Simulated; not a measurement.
# CdSe2: what a guessed cell relaxes into, part 3 of 3

The task: take a trial cell of CdSe2 to zero force and stress.

DFT PBE, scalar-relativistic, plane waves, PAW.

## 6. Second relaxation, mesh chosen anew

input.yaml

```yaml
crystal:
  lattice:
    - [3.7464121851, 0.0, 0.0]
    - [0.0, 3.7464121851, 0.0]
    - [0.0, 0.0, 5.3975672407]
  atoms:
    - { symbol: Cd, position: [0.0, 0.0, 0.0] }
    - { symbol: Se, position: [0.5, 0.5, 0.2682566814] }
    - { symbol: Se, position: [0.5, 0.5, 0.7317433186] }
basis:
  ecutwfc: 420
kpoints:
  mp_grid: { grid: [12, 12, 10] }
hamiltonian:
  xc: pbe
scf:
  occupations: { method: gaussian, width: 0.1 }
output:
  forces: true
  stress: true
  eigenvalues: true
  write_density: true
  write_potential: true
  elf: true
  volumetric_format: npy
relax:
  adjacent_minimum: "off"
  f_tol: 0.01
  max_steps: 80
  cell: { stress_tol: 0.05 }
```

Started as:

```bash
$ dft run input.yaml --threads 1 --pin off --max-ram 2048MiB --backend cpu --events-out ev --progress --plain --runs-dir out
```

The program printed:

```text
Warning: RAYON_NUM_THREADS=1 ignored (pool sized by the plan → 1); use --threads N
Engine: dft, aarch64-unknown-linux-gnu
Pseudopotentials: kind: paw
Pseudopotential: Cd, paw, valence charge 20, recommended cutoff 420 eV (normal), Cd.paw
Pseudopotential: Se, paw, valence charge 16, recommended cutoff 420 eV (normal), Se.paw
Functional definition: PBE
  parameter kappa = 0.804
  parameter beta = 0.06672455060314922
  exchange = pbe_x(kappa = kappa, mu = beta*pi^2/3)
  correlation = pbe_c(beta = beta)
Crystal: 3 atoms, lattice volume = 75.758 Å³
Basis set: ecut = 420 eV, 1475 PW (Γ), exchange–correlation on 54×54×80 points (8 copies of the dense FFT grid, shifted against one another)
Bands: 32, of which v1, the nominal top of the filled ones, is band 26 counted from 1 (25 counted from 0)
Symmetry: 16 space group operations
Space group: P4/mmm (ITA 123), of the structure as read, at distance tolerance 4.2e-5 Å
k-points: 168 of 1440
Non-local potential: Cd, projectors of the file, l = 0: 3, l = 1: 2, l = 2: 2, l = 3: 1
Non-local potential: Se, projectors of the file, l = 0: 2, l = 1: 2, l = 2: 3, l = 3: 1
PAW form: soft (Blöchl's): semilocal exchange-correlation on the pseudo side does not see the compensation charge
PAW one-centre angular grid: Cd, 590 points (default); XC on 64 Gauss nodes
PAW one-centre angular grid: Se, 590 points (default); XC on 64 Gauss nodes
Initial density: superposition of atomic densities (neutral atoms: chi_scale 0, normalization atom), corrected by the library's trained network
Initial wavefunctions: pseudopotential atomic-orbital guess
Functional: x = pbe(κ = 0.804, μ = 0.2195149727645171), c = pbe(β = 0.06672455060314922)
SCF iter   1: F=—  HF=-19192.752994 eV  |F-HF|=—  |Δ(HF+E_count)|=         —  Δρ=3.00e-3  dr2=7.54e-3  ethr=1.77e-3  ⟨swp⟩=5.6  Hψ=19883  notcnv=0  defer=25
preconditioner: auto → LDOS  [metal: Δε(μ)=0.019 eV  Ē_g=11.583 eV  σ=0.100 eV  W_gap=0.11  n_scr=20 (ndim 8)  ℏωp=20.9 eV  f_vac=0.102  D(μ)=1.88/eV (n_scr^D=14)  β→1.0]
SCF iter   2: F=—  HF=-19192.753225 eV  |F-HF|=—  |Δ(HF+E_count)|=   2.31e-4  Δρ=1.37e-3  dr2=2.50e-3  ethr=1.45e-5  ⟨swp⟩=2.0  Hψ=9310  notcnv=0  defer=132
SCF iter   3: F=—  HF=-19192.752659 eV  |F-HF|=—  |Δ(HF+E_count)|=   5.65e-4  Δρ=3.96e-4  dr2=2.19e-4  ethr=4.80e-6  ⟨swp⟩=2.0  Hψ=7334  notcnv=0  defer=132
SCF iter   4: F=—  HF=-19192.752626 eV  |F-HF|=—  |Δ(HF+E_count)|=   3.35e-5  Δρ=7.98e-5  dr2=3.95e-6  ethr=4.21e-7  ⟨swp⟩=2.3  Hψ=7401  notcnv=0  defer=132
SCF iter   5: F=—  HF=-19192.752669 eV  |F-HF|=—  |Δ(HF+E_count)|=   4.32e-5  Δρ=3.34e-5  dr2=5.95e-7  ethr=7.59e-9  ⟨swp⟩=2.0  Hψ=9266  notcnv=0  defer=132
SCF iter   6: F=-19192.752669 eV  HF=-19192.752669 eV  |F-HF|=1.88e-8  |Δ(HF+E_count)|=   3.32e-8  Δρ=5.59e-6  dr2=1.34e-8  ethr=1.92e-10  ⟨swp⟩=11.9  Hψ=39081  notcnv=0
SCF 1 converged in 6 iterations: F = -19192.752669 eV  dr2 = 1.34e-8
  Residual-converged pass: ⟨swp⟩=1.0  Hψ=6049  notcnv=0  max |occ|·‖R‖ = 7.1e-9 eV (tolerance 1.0e-8 eV)  dr2=1.34e-8  dr2_onsite=7.46e-10  max |Δocc| = 6.8e-11
relax step   1: F+E_penalty+E_count = -19192.75266917 eV  Δ(F+E_penalty+E_count) = +0.000e0 eV  max|allowed force component| = 1.156e-2 eV/Å  Δτ_max = 0.0000 Å  P = +0.068 GPa  Ω = 75.758 Å³  (6 SCF iters, dr2 threshold 1.00e-7 eV, accepted)
Crystal: 3 atoms, lattice volume = 75.606 Å³
Basis set: ecut = 420 eV, 1459 PW (Γ), exchange–correlation on 54×54×80 points (8 copies of the dense FFT grid, shifted against one another)
Initial density: handed on by an earlier stage of this run
Initial wavefunctions: those handed on with the density
iter 1 solved again at ethr=2.29e-6 eV; its pass at ethr=3.10e-3 eV (dr2=1.19e-3 eV) is discarded
SCF iter   1: F=—  HF=-19192.755606 eV  |F-HF|=—  |Δ(HF+E_count)|=         —  Δρ=8.72e-4  dr2=1.10e-3  ethr=2.29e-6  ⟨swp⟩=2.3  Hψ=28305  notcnv=0
preconditioner: auto → LDOS  [metal: Δε(μ)=0.011 eV  Ē_g=11.577 eV  σ=0.100 eV  W_gap=0.06  n_scr=20 (ndim 8)  ℏωp=20.9 eV  f_vac=0.100  D(μ)=1.94/eV (n_scr^D=14)  β→1.0]
SCF iter   2: F=—  HF=-19192.755544 eV  |F-HF|=—  |Δ(HF+E_count)|=   6.19e-5  Δρ=7.00e-4  dr2=7.64e-4  ethr=2.12e-6  ⟨swp⟩=2.0  Hψ=9204  notcnv=0
SCF iter   3: F=—  HF=-19192.755347 eV  |F-HF|=—  |Δ(HF+E_count)|=   1.97e-4  Δρ=8.87e-5  dr2=9.79e-6  ethr=1.47e-6  ⟨swp⟩=2.1  Hψ=6462  notcnv=0
SCF iter   4: F=—  HF=-19192.755387 eV  |F-HF|=—  |Δ(HF+E_count)|=   4.07e-5  Δρ=2.95e-5  dr2=4.59e-7  ethr=1.88e-8  ⟨swp⟩=2.0  Hψ=7342  notcnv=0
SCF iter   5: F=-19192.755387 eV  HF=-19192.755387 eV  |F-HF|=3.57e-8  |Δ(HF+E_count)|=   2.00e-7  Δρ=1.16e-5  dr2=6.32e-8  ethr=5.77e-10  ⟨swp⟩=8.9  Hψ=38079  notcnv=0
SCF 2 converged in 5 iterations: F = -19192.755387 eV  dr2 = 6.32e-8
  Residual-converged pass: ⟨swp⟩=1.0  Hψ=6048  notcnv=0  max |occ|·‖R‖ = 7.1e-9 eV (tolerance 1.0e-8 eV)  dr2=6.32e-8  dr2_onsite=8.26e-9  max |Δocc| = 8.4e-11
relax step   2: F+E_penalty+E_count = -19192.75538742 eV  Δ(F+E_penalty+E_count) = -2.718e-3 eV  max|allowed force component| = 5.308e-2 eV/Å  Δτ_max = 0.0106 Å  P = -0.089 GPa  Ω = 75.606 Å³  energy of the carried Pulay correction = +2.422e-5 eV  (5 SCF iters, dr2 threshold 3.00e-7 eV, accepted)
Crystal: 3 atoms, lattice volume = 75.397 Å³
iter 1 solved again at ethr=6.35e-8 eV; its pass at ethr=3.10e-3 eV (dr2=3.30e-5 eV) is discarded
SCF iter   1: F=—  HF=-19192.755677 eV  |F-HF|=—  |Δ(HF+E_count)|=         —  Δρ=2.06e-4  dr2=2.82e-5  ethr=6.35e-8  ⟨swp⟩=2.2  Hψ=24665  notcnv=0
preconditioner: auto → LDOS  [metal: Δε(μ)=0.004 eV  Ē_g=11.588 eV  σ=0.100 eV  W_gap=0.03  n_scr=20 (ndim 8)  ℏωp=21.0 eV  f_vac=0.099  D(μ)=1.93/eV (n_scr^D=14)  β→1.0]
SCF iter   2: F=—  HF=-19192.755702 eV  |F-HF|=—  |Δ(HF+E_count)|=   2.55e-5  Δρ=1.47e-4  dr2=2.73e-5  ethr=5.41e-8  ⟨swp⟩=2.0  Hψ=9116  notcnv=0
SCF iter   3: F=-19192.755694 eV  HF=-19192.755694 eV  |F-HF|=4.52e-8  |Δ(HF+E_count)|=   8.63e-6  Δρ=1.68e-5  dr2=1.62e-7  ethr=3.39e-10  ⟨swp⟩=7.9  Hψ=40583  notcnv=0
SCF 3 converged in 3 iterations: F = -19192.755694 eV  dr2 = 1.62e-7
relax step   3: F+E_penalty+E_count = -19192.75569387 eV  Δ(F+E_penalty+E_count) = -3.064e-4 eV  max|allowed force component| = 2.915e-2 eV/Å  Δτ_max = 0.0034 Å  P = +0.075 GPa  Ω = 75.397 Å³  energy of the carried Pulay correction = +5.762e-5 eV  (3 SCF iters, dr2 threshold 1.76e-7 eV, accepted)
Crystal: 3 atoms, lattice volume = 75.439 Å³
iter 1 solved again at ethr=5.58e-8 eV; its pass at ethr=3.10e-3 eV (dr2=2.90e-5 eV) is discarded
SCF iter   1: F=—  HF=-19192.755761 eV  |F-HF|=—  |Δ(HF+E_count)|=         —  Δρ=1.49e-4  dr2=2.78e-5  ethr=5.58e-8  ⟨swp⟩=2.4  Hψ=23407  notcnv=0
preconditioner: auto → LDOS  [metal: Δε(μ)=0.007 eV  Ē_g=11.582 eV  σ=0.100 eV  W_gap=0.04  n_scr=20 (ndim 8)  ℏωp=20.9 eV  f_vac=0.100  D(μ)=1.94/eV (n_scr^D=14)  β→1.0]
SCF iter   2: F=—  HF=-19192.755786 eV  |F-HF|=—  |Δ(HF+E_count)|=   2.50e-5  Δρ=1.23e-4  dr2=2.46e-5  ethr=5.35e-8  ⟨swp⟩=2.0  Hψ=9113  notcnv=0
SCF iter   3: F=—  HF=-19192.755779 eV  |F-HF|=—  |Δ(HF+E_count)|=   7.24e-6  Δρ=1.37e-5  dr2=1.22e-7  ethr=4.73e-8  ⟨swp⟩=2.0  Hψ=6238  notcnv=0
SCF iter   4: F=-19192.755779 eV  HF=-19192.755779 eV  |F-HF|=4.96e-9  |Δ(HF+E_count)|=   7.12e-8  Δρ=4.35e-6  dr2=1.10e-8  ethr=1.21e-10  ⟨swp⟩=8.2  Hψ=34560  notcnv=0
SCF 4 converged in 4 iterations: F = -19192.755779 eV  dr2 = 1.10e-8
relax step   4: F+E_penalty+E_count = -19192.75577930 eV  Δ(F+E_penalty+E_count) = -8.543e-5 eV  max|allowed force component| = 1.357e-2 eV/Å  Δτ_max = 0.0018 Å  P = +0.040 GPa  Ω = 75.439 Å³  energy of the carried Pulay correction = +5.076e-5 eV  (4 SCF iters, dr2 threshold 6.30e-8 eV, accepted)
Crystal: 3 atoms, lattice volume = 75.470 Å³
iter 1 solved again at ethr=4.33e-8 eV; its pass at ethr=3.10e-3 eV (dr2=2.25e-5 eV) is discarded
SCF iter   1: F=—  HF=-19192.755792 eV  |F-HF|=—  |Δ(HF+E_count)|=         —  Δρ=1.36e-4  dr2=1.84e-5  ethr=4.33e-8  ⟨swp⟩=2.1  Hψ=23817  notcnv=0
preconditioner: auto → LDOS  [metal: Δε(μ)=0.005 eV  Ē_g=11.580 eV  σ=0.100 eV  W_gap=0.03  n_scr=20 (ndim 8)  ℏωp=20.9 eV  f_vac=0.100  D(μ)=1.94/eV (n_scr^D=14)  β→1.0]
SCF iter   2: F=—  HF=-19192.755815 eV  |F-HF|=—  |Δ(HF+E_count)|=   2.30e-5  Δρ=9.37e-5  dr2=1.30e-5  ethr=3.53e-8  ⟨swp⟩=2.0  Hψ=9112  notcnv=0
SCF iter   3: F=—  HF=-19192.755811 eV  |F-HF|=—  |Δ(HF+E_count)|=   3.82e-6  Δρ=1.47e-5  dr2=1.63e-7  ethr=2.50e-8  ⟨swp⟩=2.2  Hψ=7029  notcnv=0
SCF iter   4: F=-19192.755811 eV  HF=-19192.755811 eV  |F-HF|=2.56e-9  |Δ(HF+E_count)|=   4.42e-8  Δρ=3.80e-6  dr2=8.55e-9  ethr=5.32e-11  ⟨swp⟩=8.5  Hψ=34466  notcnv=0
SCF 5 converged in 4 iterations: F = -19192.755811 eV  dr2 = 8.55e-9
relax step   5: F+E_penalty+E_count = -19192.75581137 eV  Δ(F+E_penalty+E_count) = -3.207e-5 eV  max|allowed force component| = 1.848e-5 eV/Å  Δτ_max = 0.0014 Å  P = +0.002 GPa  Ω = 75.470 Å³  energy of the carried Pulay correction = +4.591e-5 eV  (4 SCF iters, dr2 threshold 2.77e-8 eV, accepted)
Basis set: ecut = 420 eV, 1459 PW (Γ), exchange–correlation on 50×50×80 points (8 copies of the dense FFT grid, shifted against one another)
Initial wavefunctions: pseudopotential atomic-orbital guess (no wavefunctions were taken with the density)
iter 1 solved again at ethr=6.62e-8 eV; its pass at ethr=3.10e-3 eV (dr2=3.44e-5 eV) is discarded
SCF iter   1: F=—  HF=-19192.755089 eV  |F-HF|=—  |Δ(HF+E_count)|=         —  Δρ=1.99e-4  dr2=6.74e-7  ethr=6.62e-8  ⟨swp⟩=3.0  Hψ=32799  notcnv=0
preconditioner: auto → LDOS  [metal: Δε(μ)=0.004 eV  Ē_g=11.581 eV  σ=0.100 eV  W_gap=0.03  n_scr=20 (ndim 8)  ℏωp=20.9 eV  f_vac=0.100  D(μ)=1.94/eV (n_scr^D=14)  β→1.0]
SCF iter   2: F=—  HF=-19192.755766 eV  |F-HF|=—  |Δ(HF+E_count)|=   6.77e-4  Δρ=4.83e-6  dr2=3.22e-8  ethr=1.30e-9  ⟨swp⟩=2.0  Hψ=6809  notcnv=0
SCF iter   3: F=—  HF=-19192.755766 eV  |F-HF|=—  |Δ(HF+E_count)|=   1.49e-9  Δρ=3.59e-6  dr2=1.10e-8  ethr=6.19e-11  ⟨swp⟩=2.0  Hψ=9466  notcnv=0
SCF iter   4: F=—  HF=-19192.755766 eV  |F-HF|=—  |Δ(HF+E_count)|=   4.11e-9  Δρ=5.29e-7  dr2=1.88e-10  ethr=2.12e-11  ⟨swp⟩=2.0  Hψ=9080  notcnv=0
SCF iter   5: F=—  HF=-19192.755766 eV  |F-HF|=—  |Δ(HF+E_count)|=  1.02e-10  Δρ=1.97e-7  dr2=3.16e-11  ethr=1.00e-12  ⟨swp⟩=5.6  Hψ=23824  notcnv=0
SCF iter   6: F=-19192.755766 eV  HF=-19192.755766 eV  |F-HF|=0.00e0  |Δ(HF+E_count)|=  3.64e-12  Δρ=3.23e-8  dr2=5.77e-13  ethr=1.00e-12  ⟨swp⟩=5.0  Hψ=21169  notcnv=0
SCF 6 converged in 6 iterations: F = -19192.755766 eV  dr2 = 5.77e-13
relax step   6: F+E_penalty+E_count = -19192.75576649 eV  Δ(F+E_penalty+E_count) = +4.488e-5 eV  max|allowed force component| = 6.748e-5 eV/Å  Δτ_max = 0.0000 Å  P = +0.002 GPa  Ω = 75.470 Å³  stress off target by 6.83e-3 GPa  SCF on the basis re-selected at this cell (its energy is not comparable with the rows above)  (6 SCF iters)
basis re-selected at this cell: Δ(F+E_penalty+E_count) = +4.488e-5 eV, ΔP = +0.000 GPa vs the last step (what re-selecting the basis moved, of the pressure what is left beyond the Pulay correction that the steps carried, after the strain that the cell walked since its last selection, with what the two solves' SCF thresholds leave and, on support functions, any second-order correction that the steps lacked; it is no measure of the basis error at this ecutwfc). The dense FFT grid was sized anew with the basis: this SCF ran on 25×25×40 points, the steps before it on 27×27×40, so part of this shift can come from that change (see relax.cell in the input reference). This SCF's stress stands 6.83e-3 GPa from its target on what of the cell is left free (relax.cell.stress_tol is 5.00e-2 GPa) and its largest allowed force component is 6.75e-5 eV/Å (relax.f_tol is 1.00e-2 eV/Å): within both
SCF converged after 6 iterations
Free energy (F): -19192.755766 eV
Harris-Foulkes:  -19192.755766 eV  (|F-HF|=0.00e0)
Internal energy: -19192.746059 eV  (E = F + TS)
E sigma→0 (E₀):  -19192.750913 eV
Entropy (-TS):   -0.009708 eV (-3.236 meV/atom)
Fermi energy:    9.101667 eV
--- Per-component energies (eV) ---
  E_band       = -1231.819049
  E_kinetic    = 739.172465
  E_local      = -8397.321124  (includes V_loc(G=0)·N_el)
  E_nonlocal   = -1155.627253
  E_hartree    = 4051.811156
  E_xc         = -383.547300
  E_vxc        = -415.797675  (∫ρ·V_xc dr)
  E_paw        = -7907.732170  (= ΣΔE_a)
  E_vpaw       = -105.866588  (= ΣTr[D̂ρ^β])
  E_aug_tail   = -0.001211  (compensation charges beyond the density's cutoff)
  E_ewald      = -6139.500622
  E_smearing   = -0.009708  (= −TS)
  E_closure    = 0.000000  (closes the sum)
  Σ components = -19192.755766   (vs F -19192.755766, Δ=0.00e0)
--- Forces (eV/Å), atoms counted from 1 ---
  atom   1  Cd     0.00000000     0.00000000     0.00000000
  atom   2  Se     0.00000000     0.00000000    -0.00006748
  atom   3  Se     0.00000000     0.00000000     0.00006748
  max |Σ_I F_I| component: 1.36e-20 eV/Å
--- Stress (GPa, compression-positive) ---
       -0.000597       0.000000       0.000000
        0.000000      -0.000597       0.000000
        0.000000       0.000000       0.006830
  P = ⅓ Tr σ = 0.0019 GPa (0.019 kbar)
--- Band table (eV; the first three rows and the last of 168) ---
  k-point 0: bands = ["-93.3563", "-54.4285", "-54.4285", "-54.4209", "-38.8126", "-38.7606", "-38.7448", "-38.7448", "-38.7302", "-38.7302", "-38.5976", "-38.5974", "-38.5963", "-38.5960", "-5.3819", "-2.4099", "0.4964", "0.5075", "0.7334", "0.7334", "0.7695", "2.8685", "6.9933", "6.9933", "9.1550", "9.6638", "9.6638", "12.8003", "14.0922", "14.8122", "15.8955", "16.2253"]
  k-point 1: bands = ["-93.3563", "-54.4285", "-54.4285", "-54.4209", "-38.8119", "-38.7613", "-38.7447", "-38.7447", "-38.7304", "-38.7304", "-38.5976", "-38.5974", "-38.5963", "-38.5961", "-5.3396", "-2.5534", "0.5076", "0.5315", "0.7325", "0.7325", "0.7695", "3.0680", "7.0390", "7.0390", "9.1498", "9.5579", "9.5579", "12.3420", "13.8135", "14.8515", "16.3807", "16.3964"]
  k-point 2: bands = ["-93.3563", "-54.4285", "-54.4285", "-54.4209", "-38.8101", "-38.7632", "-38.7442", "-38.7442", "-38.7309", "-38.7309", "-38.5975", "-38.5973", "-38.5963", "-38.5961", "-5.2141", "-2.9115", "0.5078", "0.5976", "0.7305", "0.7305", "0.7696", "3.6314", "7.1747", "7.1747", "9.0786", "9.2752", "9.2752", "11.4135", "13.2531", "14.9695", "16.8643", "16.8643"]
  k-point 167: bands = ["-93.3562", "-54.4299", "-54.4299", "-54.4207", "-38.8039", "-38.7687", "-38.7428", "-38.7428", "-38.7325", "-38.7325", "-38.5977", "-38.5968", "-38.5961", "-38.5951", "-3.8710", "-3.2566", "0.5252", "0.5252", "0.8429", "0.9379", "1.0580", "5.4448", "5.4448", "6.2610", "6.2610", "7.1520", "8.4399", "9.0781", "11.6661", "15.4834", "15.4834", "18.5243"]
--- Relaxed structure (5 steps of the walk, 5 accepted, 1 SCFs on fresh bases) ---
  F+E_penalty+E_count = -19192.75576649 eV   max|allowed force component| = 6.748e-5 eV/Å   (the final SCF, on the basis selected at the relaxed cell)
  cell:  # Å, volume = 75.4698 Å³
    - [3.721181341914425, -5.328803092040179e-36, 0.0]
    - [0.0, 3.721181341914425, 0.0]
    - [0.0, 0.0, 5.450187910341063]
  atoms:
    - { symbol: Cd, position: [1.0575984246821195e-34, -1.6734152289274043e-36, -1.3391244908881042e-20] }
    - { symbol: Se, position: [0.5, 0.5, 0.268987489600732] }
    - { symbol: Se, position: [0.5, 0.5, 0.7310125103992682] }
```

It took 4 min on 1 thread of Arm Neoverse N1, shared host; peak memory 0.57 GiB.

Relaxation path:

```
step  energy from step 1 (eV/cell)  largest force component (eV/Å)  pressure (GPa)  volume (Å³)
   1                        0.0000                          0.0116            0.07        75.76
   2                       -0.0027                          0.0531           -0.09        75.61
   3                       -0.0030                          0.0292            0.08        75.40
   4                       -0.0031                          0.0136            0.04        75.44
   5                       -0.0031                          0.0000            0.00        75.47
   6                       -0.0031                          0.0001            0.00        75.47
```

Step 1 is the start. Step 6 repeats the geometry before it on a plane-wave basis chosen anew for that cell, so its energy need not be comparable with the rows above.

|  | before | after | change |
| --- | --- | --- | --- |
| a (Å) | 3.746 | 3.721 | -0.7 % |
| b (Å) | 3.746 | 3.721 | -0.7 % |
| c (Å) | 5.398 | 5.450 | +1.0 % |
| volume (Å³/atom) | 25.25 | 25.16 | -0.4 % |
| shortest distance (Å) | 2.502 | 2.518 | +0.7 % |
| space group (0.01 Å) | P4/mmm | P4/mmm | same |

Forces and stress were held to the start's 16 operations: a distortion of lower symmetry was not tested.

Density in a lattice plane of the grid's cell (edges 3.72 and 5.45 Å, at 0.500 of the third edge), which holds Se.

Values in e/Å³, 12 rows by 8 columns:
```
 0.07  0.10  0.19  0.37  0.47  0.37  0.19  0.10
 0.08  0.14  0.43  1.51  4.16  1.51  0.43  0.14
 0.07  0.17  0.66  7.09 34.41  7.09  0.66  0.17
 0.06  0.14  0.52  3.57 14.23  3.57  0.52  0.14
 0.04  0.08  0.26  0.66  1.08  0.66  0.26  0.08
 0.03  0.05  0.15  0.35  0.47  0.35  0.15  0.05
 0.04  0.08  0.26  0.66  1.08  0.66  0.26  0.08
 0.06  0.14  0.52  3.57 14.23  3.57  0.52  0.14
 0.07  0.17  0.66  7.09 34.41  7.09  0.66  0.17
 0.08  0.14  0.43  1.51  4.16  1.51  0.43  0.14
 0.07  0.10  0.19  0.37  0.47  0.37  0.19  0.10
 0.06  0.08  0.12  0.18  0.20  0.18  0.12  0.08
```
Columns run along the first of these edges and rows up along the second, over one cell in 8 and 12 even steps from the bottom left corner. Atoms in the plane (fractional): Se at (0.50, 0.27), Se at (0.50, 0.73).

ELF in the same plane.

Values, 12 rows by 8 columns:
```
0.08 0.17 0.42 0.54 0.56 0.54 0.42 0.17
0.10 0.37 0.74 0.74 0.58 0.74 0.74 0.37
0.09 0.50 0.82 0.62 0.18 0.62 0.82 0.50
0.07 0.45 0.78 0.68 0.36 0.68 0.78 0.45
0.03 0.22 0.56 0.68 0.68 0.68 0.56 0.22
0.02 0.09 0.28 0.48 0.55 0.48 0.28 0.09
0.03 0.22 0.56 0.68 0.68 0.68 0.56 0.22
0.07 0.45 0.78 0.68 0.36 0.68 0.78 0.45
0.09 0.50 0.82 0.62 0.18 0.62 0.82 0.50
0.10 0.37 0.74 0.74 0.58 0.74 0.74 0.37
0.08 0.17 0.42 0.54 0.56 0.54 0.42 0.17
0.07 0.09 0.16 0.21 0.23 0.21 0.16 0.09
```
Columns run along the first of these edges and rows up along the second, over one cell in 8 and 12 even steps from the bottom left corner. Atoms in the plane (fractional): Se at (0.50, 0.27), Se at (0.50, 0.73).

Both are smooth fields of the valence electrons: close to the nuclei they are not physical.

Maxima of ELF outside the ion cores: 0.84 in the shell around Se, 0.8 Å from Se; 0.83 beside Se, off the lines to its neighbours, 0.9 Å from Se.

## 7. Changed: no relaxation

input.yaml

```yaml
crystal:
  lattice:
    - [3.7211813419, 0.0, 0.0]
    - [0.0, 3.7211813419, 0.0]
    - [0.0, 0.0, 5.4501879103]
  atoms:
    - { symbol: Cd, position: [0.0, 0.0, 0.0] }
    - { symbol: Se, position: [0.5, 0.5, 0.2689874896] }
    - { symbol: Se, position: [0.5, 0.5, 0.7310125104] }
basis:
  ecutwfc: 420
kpoints:
  mp_grid: { grid: [12, 12, 10] }
hamiltonian:
  xc: pbe
scf:
  occupations: { method: gaussian, width: 0.1 }
output:
  forces: true
  eigenvalues: true
  stress: true
```

Started as:

```bash
$ dft run input.yaml --threads 1 --pin off --max-ram 2048MiB --backend cpu --events-out ev --progress --plain --runs-dir out
```

The program printed (excerpt; [...] marks lines left out):

```text
Warning: RAYON_NUM_THREADS=1 ignored (pool sized by the plan → 1); use --threads N
[...]
[... 4 set-up lines as earlier in the session ...]
[...]
Crystal: 3 atoms, lattice volume = 75.470 Å³
[...]
Fermi energy:    9.101696 eV
[...]
--- Forces (eV/Å), atoms counted from 1 ---
  atom   1  Cd    -0.00000000    -0.00000000     0.00000000
  atom   2  Se     0.00000000     0.00000000    -0.00004218
  atom   3  Se     0.00000000     0.00000000     0.00004218
[...]
--- Stress (GPa, compression-positive) ---
       -0.000642       0.000000       0.000000
        0.000000      -0.000642       0.000000
        0.000000       0.000000       0.006818
  P = ⅓ Tr σ = 0.0018 GPa (0.018 kbar)
--- Band table (eV; the first three rows and the last of 168) ---
[...]
```

It took 34 s on 1 thread of Arm Neoverse N1, shared host; peak memory 0.53 GiB.

| run | ending | energy change | pressure (GPa) | gap (eV) | force (eV/Å) | cycles | time |
| --- | --- | --- | --- | --- | --- | --- | --- |
| step 6 | converged | 0 | 0.0 | 0.00 | 0.00 | - | 4 min |
| variant | converged | 0.0 meV/atom | 0.0 | 0.00 | 0.00 | 6 | 34 s |


## 8. Outcome

This closing draws on all 3 parts. Changes of volume or cell count from the first structure of part 1.

| quantity | value |
| --- | --- |
| symmetry at the end (tolerance 0.05 Å) | space group P4/mmm (No. 123) |
| conventional cell | a = 3.721 Å, b = 3.721 Å, c = 5.450 Å, α = 90.00°, β = 90.00°, γ = 90.00° |
| volume | 25.16 Å³/atom |
| energy over the elements | -0.05 eV/atom |
| gap on the mesh | none (metal) |

What this shows: The space group P4/mmm (No. 123) is kept, and the volume per atom grows by 2.8 % from the first guess. The formation energy of this structure is too near zero to say whether it is bound against the elements. No finished test with a distortion of lower symmetry is shown, so the end may be a saddle point. Spin polarisation is off in the runs that give these values; a magnetic solution could lie lower.
